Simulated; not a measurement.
# C₂H₆ClOY: single points with varied inputs, part 2 of 2

Gaussian basis; the settings change from run to run. The steps go on from the part before.

### Step 6. BLYP/STO-3G

Options: atoms shaken by 0.08 Å, D3(BJ) with three-body dispersion.

Contents of in.yaml:

```yaml
crystal:
  periodic: [false, false, false]
  atoms:
    - {symbol: C, position_ang: [-1.781201, 1.592122, 0.323551]}
    - {symbol: O, position_ang: [-0.804429, 0.899529, -0.175769]}
    - {symbol: Y, position_ang: [0.768509, -0.018480, -0.928174]}
    - {symbol: C, position_ang: [1.211544, -1.948650, 0.206798]}
    - {symbol: Cl, position_ang: [2.811009, 1.280470, -1.774983]}
    - {symbol: H, position_ang: [-1.883343, 2.804667, -0.104777]}
    - {symbol: H, position_ang: [-1.858431, 1.723559, 1.496825]}
    - {symbol: H, position_ang: [-2.732046, 1.203877, -0.029901]}
    - {symbol: H, position_ang: [1.355418, -1.889256, 1.159769]}
    - {symbol: H, position_ang: [1.943671, -2.556873, -0.346774]}
    - {symbol: H, position_ang: [0.341132, -2.746735, 0.030480]}
basis:
  gaussian: {orbitals: STO-3G}
hamiltonian: {xc: {name: BLYP}, dispersion: d3bjatm}
output: {forces: true}
```

Command:

```console
$ dft run in.yaml --threads 4 --pin off --events-out ev --progress --plain --max-ram 10444MiB
```

Output:

```text
Functional definition: BLYP
  name "BLYP"
  cite "Becke, Phys. Rev. A 38, 3098 (1988) doi:10.1103/PhysRevA.38.3098"
  cite "Lee, Yang & Parr, Phys. Rev. B 37, 785 (1988) doi:10.1103/PhysRevB.37.785"
  parameter beta = 0.0042
  parameter a = 0.04918
  parameter b = 0.132
  parameter c = 0.2533
  parameter d = 0.349
  exchange = b88_x(beta = beta)
  correlation = lyp_c(a = a, b = b, c = c, d = d)
708 factors; integrals over basis functions are off by at most 8.7e-5 eV
mean field evaluation 1: about -106317.7238 eV, gradient 1.8e1 eV
mean field evaluation 2: about -106313.2355 eV, gradient 3.8e1 eV
mean field evaluation 4: about -106319.0602 eV, gradient 2.2e0 eV
mean field evaluation 8: about -106318.9692 eV, gradient 9.9e-2 eV
mean field -106318.96927566 eV, -3907.1500552947 hartree, gradient 2.0e-5 eV, S^2 0.000000; 0 other end points of the search recorded, 0 dependent functions left out
the calculation of the forces begins
reference -106318.96960395 eV, -3907.1500673591 hartree; 41, 41 occupied and 16, 16 virtual orbitals, 708 factors
Total energy: -106319.40856648 eV, -3907.1661989346 hartree
Atom 0 at    -1.781201     1.592122     0.323551 Å, force    -6.355674     8.427863     3.163674 eV/Å
Atom 1 at    -0.804429     0.899529    -0.175769 Å, force     5.029210    -3.006526    -1.853564 eV/Å
Atom 2 at     0.768509    -0.018480    -0.928174 Å, force     2.030576     1.558033    -2.292502 eV/Å
Atom 3 at     1.211544    -1.948650     0.206798 Å, force    -3.215056    -4.090992    -7.705724 eV/Å
Atom 4 at     2.811009     1.280470    -1.774983 Å, force    -0.924957    -0.655320     0.375475 eV/Å
Atom 5 at    -1.883343     2.804667    -0.104777 Å, force     0.806787    -3.198928     1.180054 eV/Å
Atom 6 at    -1.858431     1.723559     1.496825 Å, force     0.489905    -0.561685    -1.716234 eV/Å
Atom 7 at    -2.732046     1.203877    -0.029901 Å, force    -1.560574    -0.717007    -0.006771 eV/Å
Atom 8 at     1.355418    -1.889256     1.159769 Å, force     1.596521     0.008509     7.687135 eV/Å
Atom 9 at     1.943671    -2.556873    -0.346774 Å, force     1.341249     0.330938     0.399224 eV/Å
Atom 10 at     0.341132    -2.746735     0.030480 Å, force     0.762013     1.905115     0.769233 eV/Å
Dipole moment:    -0.768123    -0.256536    -0.169235 e Å
```

Wall time 0.5 s (4 threads of AMD EPYC 9R45, shared host).

Largest force 11.020 eV/Å, dipole 3.97 D.

### Step 7. wB97/x2c-TZVPPall

Options: unrestricted orbitals, high accuracy.

Contents of in.yaml:

```yaml
crystal:
  periodic: [false, false, false]
  atoms:
    - {symbol: C, position_ang: [-1.826825, 1.645929, 0.335947]}
    - {symbol: O, position_ang: [-0.752275, 0.921267, -0.165646]}
    - {symbol: Y, position_ang: [0.894792, 0.038361, -0.851985]}
    - {symbol: C, position_ang: [1.254388, -2.069591, 0.114739]}
    - {symbol: Cl, position_ang: [2.863134, 1.243604, -1.777101]}
    - {symbol: H, position_ang: [-1.806297, 2.684074, -0.016945]}
    - {symbol: H, position_ang: [-1.811361, 1.660737, 1.431976]}
    - {symbol: H, position_ang: [-2.778232, 1.200296, 0.022083]}
    - {symbol: H, position_ang: [1.426147, -1.985719, 1.197242]}
    - {symbol: H, position_ang: [2.133581, -2.584148, -0.294941]}
    - {symbol: H, position_ang: [0.402948, -2.754821, 0.004630]}
basis:
  gaussian: {orbitals: x2c-TZVPPall}
magnetization: {spin_polarized: true, initial_magnetization: 0}
hamiltonian: {xc: {name: wB97}}
accuracy: high
```

Launched as before.

Output:

```text
Functional definition: wB97
  name "wB97"
  cite "Chai & Head-Gordon, J. Chem. Phys. 128, 084106 (2008) doi:10.1063/1.2834918"
  cite "Becke, J. Chem. Phys. 107, 8554 (1997) doi:10.1063/1.475007"
  parameter omega = 0.4/bohr
  parameter cx1 = 1.13116
  parameter cx2 = -2.74915
  parameter cx3 = 12.0900
  parameter cx4 = -5.71642
  parameter css1 = -2.55352
  parameter css2 = 11.8926
  parameter css3 = -26.9452
  parameter css4 = 17.0927
  parameter cos1 = 3.99051
  parameter cos2 = -17.0066
  parameter cos3 = 1.07292
  parameter cos4 = 8.88211
  # The coefficients of nought are those of the uniform gas.
  exchange = spin_sum(e_x_unif_sr(omega)*poly(b97_u_x, 1, cx1, cx2, cx3, cx4)) + exact_x_lr(omega)
  correlation = spin_sum(e_c_pw_same_spin*poly(b97_u_same, 1, css1, css2, css3, css4))
      + integral(e_c_pw_opposite_spin*poly(b97_u_opposite, 1, cos1, cos2, cos3, cos4))
5049 factors; integrals over basis functions are off by at most 1.8e-7 eV
1047 factors; integrals over basis functions are off by at most 2.3e-9 eV
mean field evaluation 1: about -108898.1550 eV, gradient 4.7e1 eV
mean field evaluation 2: about -108895.7109 eV, gradient 5.7e1 eV
mean field evaluation 4: about -108907.0242 eV, gradient 2.2e0 eV
mean field evaluation 8: about -108907.0475 eV, gradient 2.3e-1 eV
mean field evaluation 16: about -108907.0487 eV, gradient 3.4e-4 eV
mean field -108907.04873955 eV, -4002.2602213294 hartree, gradient 1.2e-8 eV, S^2 0.000000; 0 other end points of the search recorded, 0 dependent functions left out
reference -108907.04873747 eV, -4002.2602212529 hartree; 41, 41 occupied and 257, 257 virtual orbitals, 5049 factors
Total energy: -108907.04873747 eV, -4002.2602212529 hartree
Relativity: scalar
```

Wall time 30 s (4 threads of AMD EPYC 9R45, shared host); peak memory 3.9 GiB.

⟨S²⟩ 0.000.

### Step 8. PBE0/def2-SVPD

This run has D3(BJ) with three-body dispersion, high accuracy.

in.yaml, as its differences from that of step 7:

```diff
@@ -15,5 +15,5 @@
 basis:
-  gaussian: {orbitals: x2c-TZVPPall}
-magnetization: {spin_polarized: true, initial_magnetization: 0}
-hamiltonian: {xc: {name: wB97}}
+  gaussian: {orbitals: def2-SVPD}
+hamiltonian: {xc: {name: PBE0}, dispersion: d3bjatm}
 accuracy: high
+output: {forces: true}
```

Launched as before.

Output:

```text
Functional definition: PBE0
  name "PBE0"
  cite "Adamo & Barone, J. Chem. Phys. 110, 6158 (1999) doi:10.1063/1.478522"
  cite "Perdew, Burke & Ernzerhof, Phys. Rev. Lett. 77, 3865 (1996) doi:10.1103/PhysRevLett.77.3865"
  parent pbe
  parameter a = 0.25
  parameter kappa = 0.804
  parameter beta = 0.06672455060314922
  exchange = (1 - a)*pbe_x(kappa = kappa, mu = beta*pi^2/3) + a*exact_x
  correlation = pbe_c(beta = beta)
3425 factors; integrals over basis functions are off by at most 4.0e-9 eV
mean field evaluation 1: about -17759.5966 eV, gradient 7.4e1 eV
mean field evaluation 2: about -17687.2099 eV, gradient 1.8e2 eV
mean field evaluation 4: about -17771.5966 eV, gradient 1.4e1 eV
mean field evaluation 8: about -17772.1229 eV, gradient 8.9e-1 eV
mean field evaluation 16: about -17772.1251 eV, gradient 7.1e-4 eV
mean field -17772.12511172 eV, -653.1135514766 hartree, gradient 8.1e-8 eV, S^2 0.000000; 0 other end points of the search recorded, 0 dependent functions left out
the calculation of the forces begins
reference -17772.12511622 eV, -653.1135516421 hartree; 27, 27 occupied and 145, 145 virtual orbitals, 3425 factors
Total energy: -17772.30403401 eV, -653.1201267496 hartree
Atom 0 at    -1.826825     1.645929     0.335947 Å, force     0.249929    -0.171915    -0.123089 eV/Å
Atom 1 at    -0.752275     0.921267    -0.165646 Å, force    -0.243310     0.132370     0.110825 eV/Å
Atom 2 at     0.894792     0.038361    -0.851985 Å, force     0.065952    -0.167846    -0.017991 eV/Å
Atom 3 at     1.254388    -2.069591     0.114739 Å, force    -0.050897     0.267488    -0.130558 eV/Å
Atom 4 at     2.863134     1.243604    -1.777101 Å, force     0.128741     0.073875    -0.062184 eV/Å
Atom 5 at    -1.806297     2.684074    -0.016945 Å, force     0.005970     0.221696    -0.075111 eV/Å
Atom 6 at    -1.811361     1.660737     1.431976 Å, force     0.002101     0.004433     0.235586 eV/Å
Atom 7 at    -2.778232     1.200296     0.022083 Å, force    -0.204162    -0.094705    -0.066362 eV/Å
Atom 8 at     1.426147    -1.985719     1.197242 Å, force     0.036595     0.010927     0.232217 eV/Å
Atom 9 at     2.133581    -2.584148    -0.294941 Å, force     0.193416    -0.118597    -0.085902 eV/Å
Atom 10 at     0.402948    -2.754821     0.004630 Å, force    -0.184335    -0.157727    -0.017431 eV/Å
Dipole moment:    -0.688616    -0.101365    -0.081522 e Å
```

It took 5 s on 4 threads of AMD EPYC 9R45, shared host; peak memory 0.98 GiB.

Largest force 0.327 eV/Å, dipole 3.37 D.

### Step 9. The runs in one table

| level | charge | multiplicity | geometry | functions | energy (eV) | time |
| --- | --- | --- | --- | --- | --- | --- |
| PBE0/cc-pVTZ-DK | 0 | 1 | scaled | 285 | -108870.034 | 2.8 s |
| RPBE/def2-SVP | 1 | 2 | relaxed | 121 | -17773.749 | 3.2 s |
| CAM-B3LYP/def2-TZVP | -1 | 2 | scaled | 206 | -17786.456 | 3.7 s |
| revPBE/def2-TZVPP | 0 | 1 | relaxed | 275 | -17824.345 | 2.1 s |
| BLYP/STO-3G | 0 | 1 | shaken | 57 | -106319.409 | 0.5 s |
| wB97/x2c-TZVPPall | 0 | 1 | relaxed | 298 | -108907.049 | 30 s |
| PBE0/def2-SVPD | 0 | 1 | relaxed | 172 | -17772.304 | 5 s |

### Step 10. What came out

The summary covers parts 1 to 2.

```
                                         quantity                    value
                                             runs                        7
                                         quickest       BLYP/STO-3G, 0.5 s
                                          slowest  wB97/x2c-TZVPPall, 30 s
spread of total energies, same state and geometry               91134.7 eV
                  dipole, same state and geometry           3.22 to 3.37 D
```

wB97/x2c-TZVPPall took 60 times as long as BLYP/STO-3G. The jobs differ in tasks and options as well as level. The totals spread over 91135 eV; they can't be compared across methods or bases. Some of these runs are scalar-relativistic and others not, which shifts the totals of all-electron atoms past neon by several eV an atom and more; core potentials, where a basis has them, take the core out of the total altogether. At the PBE0-D4/def2-TZVP geometry and in the same state, the sound runs without point charges leave forces up to 0.42 eV/Å (revPBE/def2-TZVPP), against 11.0 eV/Å where the atoms were moved.
